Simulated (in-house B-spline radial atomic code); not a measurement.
# Po³⁰⁺: binding energies from hole states

Wanted: ΔSCF binding energies of Po³⁰⁺.

The numbers are computed with in-house B-spline radial atomic code version 1 (Dirac-Hartree-Fock, average of configuration, Fermi nucleus, basis-set limit), except any that are marked as measured or tabulated.

### 1 The system

```
element       : polonium (Z = 84)
charge        : +30
electrons     : 54
configuration : [Kr] 4d10 4f8
Hamiltonian   : Dirac-Coulomb
nucleus       : Fermi, rms radius 5.563 fm
```

The outer shells:

[Kr] 4d10 4f8
```
[Kr] core
4d [↑↓][↑↓][↑↓][↑↓][↑↓]
4f [↑↓][↑ ][↑ ][↑ ][↑ ][↑ ][↑ ]
```

The boxes draw the filling by Hund's rule, which heavy ions in jj coupling don't follow; these runs average over all states of the configuration.

Settings of the run:

```ini
Z = 84
electrons = 54.0
configuration = [Kr] 4d10 4f8
hamiltonian = dirac
method = hf
spin_polarised = False
nucleus = fermi
rms_radius = 5.5628
mass_number = 209
atomic_mass = 208.982430361
speed_of_light = 137.035999084
```

From the earlier run of the reference: total energy -21791.099599 hartree. Levels, eight at most:

| orbital | occupation | energy (eV) | <r> (bohr) |
| --- | --- | --- | --- |
| 3d5/2 | 6 | -3714.40 | 0.1565 |
| 4s1/2 | 2 | -1942.43 | 0.3600 |
| 4p1/2 | 2 | -1804.74 | 0.3589 |
| 4p3/2 | 4 | -1652.03 | 0.3874 |
| 4d3/2 | 4 | -1427.47 | 0.3832 |
| 4d5/2 | 6 | -1397.51 | 0.3920 |
| 4f5/2 | 3.42857 | -1121.16 | 0.3733 |
| 4f7/2 | 4.57143 | -1113.61 | 0.3772 |

### 2 The 1s hole

Settings: those of step 1 with these lines changed.

```diff
@@ -1,4 +1,4 @@
 Z = 84
-electrons = 54.0
-configuration = [Kr] 4d10 4f8
+electrons = 53.0
+configuration = 1s1 2s2 2p6 3s2 3p6 3d10 4s2 4p6 4d10 4f8
 hamiltonian = dirac
```

Main fields of the result record, rounded:

```text
status: converged
scf [iteration, energy, orbital gradient]:
  - [1, -18174.8844394, 4.78]
  - [2, -18296.6156217, 1.54]
  - [3, -18310.3709733, 0.542]
  - [4, -18312.0394306, 0.187]
  - [5, -18312.2283466, 0.0625]
  - [6, -18312.2530037, 0.00223]
  - [7, -18312.2530237, 1.98e-05]
  - [8, -18312.2530237, 2.85e-06]
  - [9, -18312.2530237, 1.41e-07]
energy [hartree]: {"total": -18312.2530237, "kinetic": 21222.5550803, "nuclear": -45073.4553039, "coulomb": 5829.27294883, "exact_exchange": -290.625748971}
breit [hartree]: {"gaunt": 15.7186, "retardation": -2.103586, "frequency_dependence": -0.3505797}
qed [hartree]: {"self_energy": 14.33326, "uehling": -3.031229, "wichmann_kroll": 0.1440881}
total_with_corrections [hartree]: -18287.5117714
orbitals [hartree, bohr; first row names the columns]:
  - ["name", "occ", "eps", "<r>"]
  - ["1s1/2", 1.0, -3537.61, 0.015507]
  - ["2s1/2", 2.0, -679.66525, 0.064033]
  - ["2p1/2", 2.0, -658.38487, 0.052226]
  - ["2p3/2", 4.0, -564.09703, 0.061376]
  - ["3s1/2", 2.0, -197.33933, 0.1656]
  - ["3p1/2", 2.0, -186.72343, 0.15586]
  - ["3p3/2", 4.0, -165.09225, 0.17215]
  - ["3d3/2", 4.0, -146.67249, 0.14915]
  - ["3d5/2", 6.0, -142.0908, 0.15412]
  - ["4s1/2", 2.0, -74.434911, 0.3549]
  - ["4p1/2", 2.0, -69.530709, 0.35249]
  - ["4p3/2", 4.0, -63.615983, 0.38081]
  - ["4d3/2", 4.0, -55.242156, 0.37561]
  - ["4d5/2", 6.0, -54.064726, 0.38436]
  - ["4f5/2", 3.4286, -43.675218, 0.36468]
  - ["4f7/2", 4.5714, -43.374261, 0.36859]
sum_r [bohr^k]: {"-1": 536.6313, "1": 13.02834, "2": 4.68495}
energy_minus_base [hartree]: 3478.84658
energy_minus_base_with_corrections [hartree]: 3459.12325
```

Run time: 0.7 s. Hardware: 1 thread, shared host.

energy_minus_base is the energy less that of the reference run.

### 3 The 2s hole

Settings: those of step 2 with these lines changed.

```diff
@@ -2,3 +2,3 @@
 electrons = 53.0
-configuration = 1s1 2s2 2p6 3s2 3p6 3d10 4s2 4p6 4d10 4f8
+configuration = 1s2 2s1 2p6 3s2 3p6 3d10 4s2 4p6 4d10 4f8
 hamiltonian = dirac
```

Results of the run:

```text
status: converged
scf [iteration, energy, orbital gradient]:
  - [1, -20994.098821, 4.77]
  - [2, -21113.3474024, 1.6]
  - [3, -21126.6277829, 0.54]
  - [4, -21128.2438584, 0.187]
  - [5, -21128.4278052, 0.0664]
  - [6, -21128.4516415, 0.00246]
  - [7, -21128.4516669, 5.14e-05]
  - [8, -21128.4516669, 2.14e-06]
  - [9, -21128.4516669, 1.38e-07]
energy [hartree]: {"total": -21128.4516669, "kinetic": 24703.3967773, "nuclear": -51466.9110792, "coulomb": 5965.65587667, "exact_exchange": -330.593241693}
breit [hartree]: {"gaunt": 28.28532, "retardation": -3.014935, "frequency_dependence": -0.6590675}
qed [hartree]: {"self_energy": 21.74378, "uehling": -4.762556, "wichmann_kroll": 0.2269746}
total_with_corrections [hartree]: -21086.5993686
orbitals [hartree, bohr; first row names the columns]:
  - ["name", "occ", "eps", "<r>"]
  - ["1s1/2", 2.0, -3497.1751, 0.015538]
  - ["2s1/2", 1.0, -675.25948, 0.064598]
  - ["2p1/2", 2.0, -649.63827, 0.05274]
  - ["2p3/2", 4.0, -558.27766, 0.06182]
  - ["3s1/2", 2.0, -196.2159, 0.1662]
  - ["3p1/2", 2.0, -185.38066, 0.15679]
  - ["3p3/2", 4.0, -164.24252, 0.17289]
  - ["3d3/2", 4.0, -146.46706, 0.14954]
  - ["3d5/2", 6.0, -141.952, 0.15444]
  - ["4s1/2", 2.0, -74.145888, 0.35608]
  - ["4p1/2", 2.0, -69.188197, 0.35406]
  - ["4p3/2", 4.0, -63.396001, 0.38203]
  - ["4d3/2", 4.0, -55.187125, 0.37612]
  - ["4d5/2", 6.0, -54.026861, 0.38476]
  - ["4f5/2", 3.4286, -43.733663, 0.36421]
  - ["4f7/2", 4.5714, -43.431246, 0.36812]
sum_r [bohr^k]: {"-1": 612.7678, "1": 13.00383, "2": 4.693486}
energy_minus_base [hartree]: 662.647932
energy_minus_base_with_corrections [hartree]: 660.035651
```

It took 0.75 s on 1 thread, shared host.

Radial density 4πr²n(r) and radial functions P(r) = rR(r):

| r (bohr) | 4πr²n | 2s1/2 | 4f7/2 |
| --- | --- | --- | --- |
| 0.00125 | 18.33 | 1.0475 | 0.0000 |
| 0.00180 | 29.81 | 1.3233 | 0.0000 |
| 0.00260 | 46.70 | 1.6312 | 0.0000 |
| 0.00375 | 68.89 | 1.9295 | 0.0000 |
| 0.00542 | 93.75 | 2.1425 | 0.0000 |
| 0.00783 | 113.9 | 2.1330 | 0.0001 |
| 0.0113 | 120.5 | 1.7139 | 0.0004 |
| 0.0163 | 113.3 | 0.7046 | 0.0014 |
| 0.0236 | 111.5 | -0.9309 | 0.0052 |
| 0.0341 | 132.0 | -2.7738 | 0.0182 |
| 0.0492 | 144.3 | -3.9466 | 0.0588 |
| 0.0711 | 122.2 | -3.6418 | 0.1712 |
| 0.103 | 132.8 | -2.1046 | 0.4334 |
| 0.148 | 144.5 | -0.6980 | 0.8922 |
| 0.214 | 87.05 | -0.1082 | 1.4591 |
| 0.309 | 90.19 | -0.0051 | 1.7449 |
| 0.447 | 61.74 | 0.0019 | 1.3990 |
| 0.646 | 10.31 | 0.0007 | 0.6575 |
| 0.932 | 0.3104 | 0.0001 | 0.1436 |
| 1.35 | 0.0009270 | 0.0000 | 0.0097 |

On the record's full grid the radial density has clear maxima near r = 0.011, 0.049, 0.12, 0.31 bohr.

### 4 The 2p1/2 hole

In configurations, a minus sign after the shell means j = l − 1/2 and a plus sign j = l + 1/2; the count of electrons follows.

Settings: those of step 3 with these lines changed.

```diff
@@ -2,3 +2,3 @@
 electrons = 53.0
-configuration = 1s2 2s1 2p6 3s2 3p6 3d10 4s2 4p6 4d10 4f8
+configuration = 1s2 2s2 2p-1 2p+4 3s2 3p6 3d10 4s2 4p6 4d10 4f8
 hamiltonian = dirac
```

Results of the run:

```text
status: converged
scf [iteration, energy, orbital gradient]:
  - [1, -21019.0773038, 4.77]
  - [2, -21138.7949056, 1.53]
  - [3, -21152.1870148, 0.541]
  - [4, -21153.8155595, 0.187]
  - [5, -21154.0006804, 0.0627]
  - [6, -21154.0247129, 0.00242]
  - [7, -21154.0247376, 4.35e-05]
  - [8, -21154.0247376, 2.09e-06]
  - [9, -21154.0247376, 1.23e-07]
energy [hartree]: {"total": -21154.0247376, "kinetic": 24743.2330219, "nuclear": -51510.6284058, "coulomb": 5944.78852035, "exact_exchange": -331.417873934}
breit [hartree]: {"gaunt": 27.12081, "retardation": -2.86872, "frequency_dependence": -0.640714}
qed [hartree]: {"self_energy": 23.0301, "uehling": -5.034954, "wichmann_kroll": 0.2390614}
total_with_corrections [hartree]: -21112.1437031
orbitals [hartree, bohr; first row names the columns]:
  - ["name", "occ", "eps", "<r>"]
  - ["1s1/2", 2.0, -3501.2262, 0.015527]
  - ["2s1/2", 2.0, -675.02638, 0.064371]
  - ["2p1/2", 1.0, -652.76501, 0.052912]
  - ["2p3/2", 4.0, -560.35277, 0.061715]
  - ["3s1/2", 2.0, -196.58491, 0.16611]
  - ["3p1/2", 2.0, -185.30998, 0.15663]
  - ["3p3/2", 4.0, -164.47678, 0.1727]
  - ["3d3/2", 4.0, -146.40254, 0.14956]
  - ["3d5/2", 6.0, -142.0947, 0.15425]
  - ["4s1/2", 2.0, -74.234437, 0.35575]
  - ["4p1/2", 2.0, -69.178397, 0.35404]
  - ["4p3/2", 4.0, -63.455196, 0.38171]
  - ["4d3/2", 4.0, -55.173473, 0.37618]
  - ["4d5/2", 6.0, -54.062094, 0.38449]
  - ["4f5/2", 3.4286, -43.719899, 0.36432]
  - ["4f7/2", 4.5714, -43.419248, 0.36821]
sum_r [bohr^k]: {"-1": 613.2925, "1": 13.00994, "2": 4.691808}
energy_minus_base [hartree]: 637.074861
energy_minus_base_with_corrections [hartree]: 634.491317
```

Wall time 0.69 s (1 thread, shared host).

### 5 The 2p3/2 hole

Settings: those of step 4 with these lines changed.

```diff
@@ -2,3 +2,3 @@
 electrons = 53.0
-configuration = 1s2 2s2 2p-1 2p+4 3s2 3p6 3d10 4s2 4p6 4d10 4f8
+configuration = 1s2 2s2 2p-2 2p+3 3s2 3p6 3d10 4s2 4p6 4d10 4f8
 hamiltonian = dirac
```

Results of the run:

```text
status: converged
scf [iteration, energy, orbital gradient]:
  - [1, -21109.8469876, 4.77]
  - [2, -21229.1527056, 1.63]
  - [3, -21242.4564009, 0.541]
  - [4, -21244.0750628, 0.187]
  - [5, -21244.2592235, 0.0645]
  - [6, -21244.2831027, 0.00247]
  - [7, -21244.2831284, 5.03e-05]
  - [8, -21244.2831285, 2.25e-06]
  - [9, -21244.2831285, 1.26e-07]
energy [hartree]: {"total": -21244.2831285, "kinetic": 25069.8700294, "nuclear": -51943.4066245, "coulomb": 5962.9503802, "exact_exchange": -333.696913482}
breit [hartree]: {"gaunt": 28.07421, "retardation": -2.867999, "frequency_dependence": -0.5079841}
qed [hartree]: {"self_energy": 22.97893, "uehling": -5.068589, "wichmann_kroll": 0.2409252}
total_with_corrections [hartree]: -21201.3987624
orbitals [hartree, bohr; first row names the columns]:
  - ["name", "occ", "eps", "<r>"]
  - ["1s1/2", 2.0, -3497.408, 0.015532]
  - ["2s1/2", 2.0, -674.08153, 0.064421]
  - ["2p1/2", 2.0, -650.76254, 0.052729]
  - ["2p3/2", 3.0, -559.56427, 0.062057]
  - ["3s1/2", 2.0, -196.44343, 0.16621]
  - ["3p1/2", 2.0, -185.46863, 0.15674]
  - ["3p3/2", 4.0, -164.19247, 0.17272]
  - ["3d3/2", 4.0, -146.54652, 0.14945]
  - ["3d5/2", 6.0, -141.88439, 0.15449]
  - ["4s1/2", 2.0, -74.198409, 0.3559]
  - ["4p1/2", 2.0, -69.209949, 0.35396]
  - ["4p3/2", 4.0, -63.38631, 0.38205]
  - ["4d3/2", 4.0, -55.207444, 0.37598]
  - ["4d5/2", 6.0, -54.014054, 0.38484]
  - ["4f5/2", 3.4286, -43.732306, 0.36422]
  - ["4f7/2", 4.5714, -43.428646, 0.36815]
sum_r [bohr^k]: {"-1": 618.445, "1": 13.00568, "2": 4.693473}
energy_minus_base [hartree]: 546.816471
energy_minus_base_with_corrections [hartree]: 545.236258
```

Run time: 0.73 s. Hardware: 1 thread, shared host.

### 6 The 3s hole

Settings: those of step 5 with these lines changed.

```diff
@@ -2,3 +2,3 @@
 electrons = 53.0
-configuration = 1s2 2s2 2p-2 2p+3 3s2 3p6 3d10 4s2 4p6 4d10 4f8
+configuration = 1s2 2s2 2p6 3s1 3p6 3d10 4s2 4p6 4d10 4f8
 hamiltonian = dirac
```

Results of the run:

```text
status: converged
scf [iteration, energy, orbital gradient]:
  - [1, -21472.2256067, 5.9]
  - [2, -21586.5432932, 2.06]
  - [3, -21598.7606502, 0.654]
  - [4, -21600.2639725, 0.22]
  - [5, -21600.4380073, 0.0814]
  - [6, -21600.4599804, 0.00291]
  - [7, -21600.4600076, 7.56e-05]
  - [8, -21600.4600077, 1.91e-06]
  - [9, -21600.4600077, 1.32e-07]
energy [hartree]: {"total": -21600.4600077, "kinetic": 25367.033458, "nuclear": -52686.1800568, "coulomb": 6062.12401754, "exact_exchange": -343.437426402}
breit [hartree]: {"gaunt": 29.62191, "retardation": -3.133535, "frequency_dependence": -0.6416848}
qed [hartree]: {"self_energy": 22.77786, "uehling": -4.990758, "wichmann_kroll": 0.2374502}
total_with_corrections [hartree]: -21556.5549985
orbitals [hartree, bohr; first row names the columns]:
  - ["name", "occ", "eps", "<r>"]
  - ["1s1/2", 2.0, -3487.7669, 0.015538]
  - ["2s1/2", 2.0, -669.06286, 0.064651]
  - ["2p1/2", 2.0, -644.04372, 0.052946]
  - ["2p3/2", 4.0, -553.48399, 0.062061]
  - ["3s1/2", 1.0, -195.42106, 0.16744]
  - ["3p1/2", 2.0, -183.56794, 0.15772]
  - ["3p3/2", 4.0, -162.7101, 0.17394]
  - ["3d3/2", 4.0, -144.95619, 0.15077]
  - ["3d5/2", 6.0, -140.57522, 0.15564]
  - ["4s1/2", 2.0, -73.873703, 0.35688]
  - ["4p1/2", 2.0, -68.904956, 0.35545]
  - ["4p3/2", 4.0, -63.149515, 0.38343]
  - ["4d3/2", 4.0, -54.952538, 0.37785]
  - ["4d5/2", 6.0, -53.813894, 0.38641]
  - ["4f5/2", 3.4286, -43.741271, 0.36484]
  - ["4f7/2", 4.5714, -43.443338, 0.36868]
sum_r [bohr^k]: {"-1": 627.2863, "1": 12.95452, "2": 4.700955}
energy_minus_base [hartree]: 190.639591
energy_minus_base_with_corrections [hartree]: 190.080022
```

It took 0.72 s on 1 thread, shared host.

### 7 The 3p1/2 hole

Settings: those of step 6 with these lines changed.

```diff
@@ -2,3 +2,3 @@
 electrons = 53.0
-configuration = 1s2 2s2 2p6 3s1 3p6 3d10 4s2 4p6 4d10 4f8
+configuration = 1s2 2s2 2p6 3s2 3p-1 3p+4 3d10 4s2 4p6 4d10 4f8
 hamiltonian = dirac
```

Results of the run:

```text
status: converged
scf [iteration, energy, orbital gradient]:
  - [1, -21483.0963124, 5.58]
  - [2, -21597.8997763, 2.04]
  - [3, -21610.1849689, 0.659]
  - [4, -21611.6978872, 0.214]
  - [5, -21611.8731008, 0.08]
  - [6, -21611.8952064, 0.00282]
  - [7, -21611.8952336, 7.15e-05]
  - [8, -21611.8952336, 2.05e-06]
  - [9, -21611.8952336, 1.42e-07]
energy [hartree]: {"total": -21611.8952336, "kinetic": 25383.3511023, "nuclear": -52706.5845788, "coulomb": 6055.27684369, "exact_exchange": -343.938600725}
breit [hartree]: {"gaunt": 29.39204, "retardation": -3.106299, "frequency_dependence": -0.6437764}
qed [hartree]: {"self_energy": 23.07232, "uehling": -5.053032, "wichmann_kroll": 0.2401844}
total_with_corrections [hartree]: -21567.9594276
orbitals [hartree, bohr; first row names the columns]:
  - ["name", "occ", "eps", "<r>"]
  - ["1s1/2", 2.0, -3488.524, 0.015536]
  - ["2s1/2", 2.0, -669.61537, 0.064588]
  - ["2p1/2", 2.0, -644.14866, 0.052989]
  - ["2p3/2", 4.0, -553.89345, 0.062045]
  - ["3s1/2", 2.0, -194.95842, 0.16698]
  - ["3p1/2", 1.0, -184.27447, 0.15821]
  - ["3p3/2", 4.0, -163.13032, 0.1738]
  - ["3d3/2", 4.0, -144.79357, 0.15068]
  - ["3d5/2", 6.0, -140.79129, 0.15556]
  - ["4s1/2", 2.0, -73.961462, 0.35696]
  - ["4p1/2", 2.0, -68.838118, 0.35519]
  - ["4p3/2", 4.0, -63.186638, 0.38326]
  - ["4d3/2", 4.0, -54.959217, 0.37778]
  - ["4d5/2", 6.0, -53.836854, 0.38623]
  - ["4f5/2", 3.4286, -43.716467, 0.36505]
  - ["4f7/2", 4.5714, -43.462081, 0.3684]
sum_r [bohr^k]: {"-1": 627.5302, "1": 12.95936, "2": 4.700938}
energy_minus_base [hartree]: 179.204365
energy_minus_base_with_corrections [hartree]: 178.675592
```

It took 0.71 s on 1 thread, shared host.

### 8 The 3p3/2 hole

Settings: those of step 7 with these lines changed.

```diff
@@ -2,3 +2,3 @@
 electrons = 53.0
-configuration = 1s2 2s2 2p6 3s2 3p-1 3p+4 3d10 4s2 4p6 4d10 4f8
+configuration = 1s2 2s2 2p6 3s2 3p-2 3p+3 3d10 4s2 4p6 4d10 4f8
 hamiltonian = dirac
```

Results of the run:

```text
status: converged
scf [iteration, energy, orbital gradient]:
  - [1, -21505.0050293, 5.32]
  - [2, -21618.7603502, 1.94]
  - [3, -21630.8126186, 0.668]
  - [4, -21632.3004301, 0.223]
  - [5, -21632.4734206, 0.0754]
  - [6, -21632.4951092, 0.00284]
  - [7, -21632.4951374, 6.73e-05]
  - [8, -21632.4951374, 1.81e-06]
  - [9, -21632.4951374, 1.33e-07]
energy [hartree]: {"total": -21632.4951374, "kinetic": 25458.495781, "nuclear": -52811.4637089, "coulomb": 6065.37895449, "exact_exchange": -344.906164035}
breit [hartree]: {"gaunt": 29.59059, "retardation": -3.105736, "frequency_dependence": -0.6087597}
qed [hartree]: {"self_energy": 23.06484, "uehling": -5.061919, "wichmann_kroll": 0.2406712}
total_with_corrections [hartree]: -21588.3412391
orbitals [hartree, bohr; first row names the columns]:
  - ["name", "occ", "eps", "<r>"]
  - ["1s1/2", 2.0, -3487.5828, 0.015537]
  - ["2s1/2", 2.0, -669.15269, 0.064604]
  - ["2p1/2", 2.0, -643.99565, 0.052942]
  - ["2p3/2", 4.0, -553.28647, 0.062113]
  - ["3s1/2", 2.0, -194.77546, 0.16703]
  - ["3p1/2", 2.0, -183.80342, 0.15773]
  - ["3p3/2", 3.0, -163.03583, 0.17454]
  - ["3d3/2", 4.0, -144.92646, 0.15082]
  - ["3d5/2", 6.0, -140.3841, 0.15566]
  - ["4s1/2", 2.0, -73.931054, 0.35712]
  - ["4p1/2", 2.0, -68.907531, 0.35547]
  - ["4p3/2", 4.0, -63.115478, 0.38303]
  - ["4d3/2", 4.0, -54.944421, 0.37792]
  - ["4d5/2", 6.0, -53.796674, 0.38657]
  - ["4f5/2", 3.4286, -43.739981, 0.36489]
  - ["4f7/2", 4.5714, -43.416637, 0.36901]
sum_r [bohr^k]: {"-1": 628.7789, "1": 12.95135, "2": 4.700803}
energy_minus_base [hartree]: 158.604462
energy_minus_base_with_corrections [hartree]: 158.293781
```

It took 0.74 s on 1 thread, shared host.

### 9 The 3d3/2 hole

Settings: those of step 8 with these lines changed.

```diff
@@ -2,3 +2,3 @@
 electrons = 53.0
-configuration = 1s2 2s2 2p6 3s2 3p-2 3p+3 3d10 4s2 4p6 4d10 4f8
+configuration = 1s2 2s2 2p6 3s2 3p6 3d-3 3d+6 4s2 4p6 4d10 4f8
 hamiltonian = dirac
```

Results of the run:

```text
status: converged
scf [iteration, energy, orbital gradient]:
  - [1, -21522.1069543, 4.92]
  - [2, -21637.0147404, 1.95]
  - [3, -21649.2284055, 0.647]
  - [4, -21650.7371047, 0.209]
  - [5, -21650.9123591, 0.0752]
  - [6, -21650.934372, 0.00256]
  - [7, -21650.9343979, 5.55e-05]
  - [8, -21650.9343979, 1.68e-06]
  - [9, -21650.9343979, 1.45e-07]
energy [hartree]: {"total": -21650.9343979, "kinetic": 25479.1887408, "nuclear": -52839.2240348, "coulomb": 6054.63491828, "exact_exchange": -345.534022088}
breit [hartree]: {"gaunt": 29.6965, "retardation": -3.137244, "frequency_dependence": -0.6377966}
qed [hartree]: {"self_energy": 23.11629, "uehling": -5.062284, "wichmann_kroll": 0.2407113}
total_with_corrections [hartree]: -21606.683854
orbitals [hartree, bohr; first row names the columns]:
  - ["name", "occ", "eps", "<r>"]
  - ["1s1/2", 2.0, -3487.4866, 0.015539]
  - ["2s1/2", 2.0, -669.69797, 0.064605]
  - ["2p1/2", 2.0, -644.24815, 0.052935]
  - ["2p3/2", 4.0, -553.96584, 0.062066]
  - ["3s1/2", 2.0, -195.35576, 0.16688]
  - ["3p1/2", 2.0, -183.8, 0.15767]
  - ["3p3/2", 4.0, -163.26238, 0.17373]
  - ["3d3/2", 3.0, -145.28423, 0.15149]
  - ["3d5/2", 6.0, -140.96992, 0.15543]
  - ["4s1/2", 2.0, -73.990572, 0.35686]
  - ["4p1/2", 2.0, -68.928099, 0.35532]
  - ["4p3/2", 4.0, -63.200318, 0.3832]
  - ["4d3/2", 4.0, -54.938077, 0.37711]
  - ["4d5/2", 6.0, -53.862722, 0.38606]
  - ["4f5/2", 3.4286, -43.688117, 0.3653]
  - ["4f7/2", 4.5714, -43.469195, 0.36826]
sum_r [bohr^k]: {"-1": 629.1093, "1": 12.96332, "2": 4.701456}
energy_minus_base [hartree]: 140.165201
energy_minus_base_with_corrections [hartree]: 139.951166
```

Run time: 0.77 s. Hardware: 1 thread, shared host.

### 10 What the holes cost

| hole | ΔSCF (eV) | with Breit, QED, recoil (eV) | −ε of the parent (eV) | −ε less ΔSCF (eV) |
| --- | --- | --- | --- | --- |
| 1s | 94664.2 | 94127.5 | 94742.0 | 77.76 |
| 2s | 18031.6 | 17960.5 | 18071.1 | 39.54 |
| 2p1/2 | 17335.7 | 17265.4 | 17380.3 | 44.62 |
| 2p3/2 | 14879.6 | 14836.6 | 14919.8 | 40.18 |
| 3s | 5187.57 | 5172.34 | 5203.62 | 16.05 |
| 3p1/2 | 4876.40 | 4862.01 | 4893.64 | 17.24 |
| 3p3/2 | 4315.85 | 4307.39 | 4331.04 | 15.19 |
| 3d3/2 | 3814.09 | 3808.27 | 3832.13 | 18.04 |

What this shows: Relaxation of the remaining electrons brings each binding energy under −ε, by 77.8 eV for 1s and 18.04 eV for 3d3/2. The difference of the 1s and 2p3/2 holes gives a Kα1 line at 79290.9 eV for this charge state (with Breit, QED and recoil). The spin-orbit splitting of the 2p hole is 2428.75 eV with those corrections. Values are for the free ion, measured from the vacuum level.
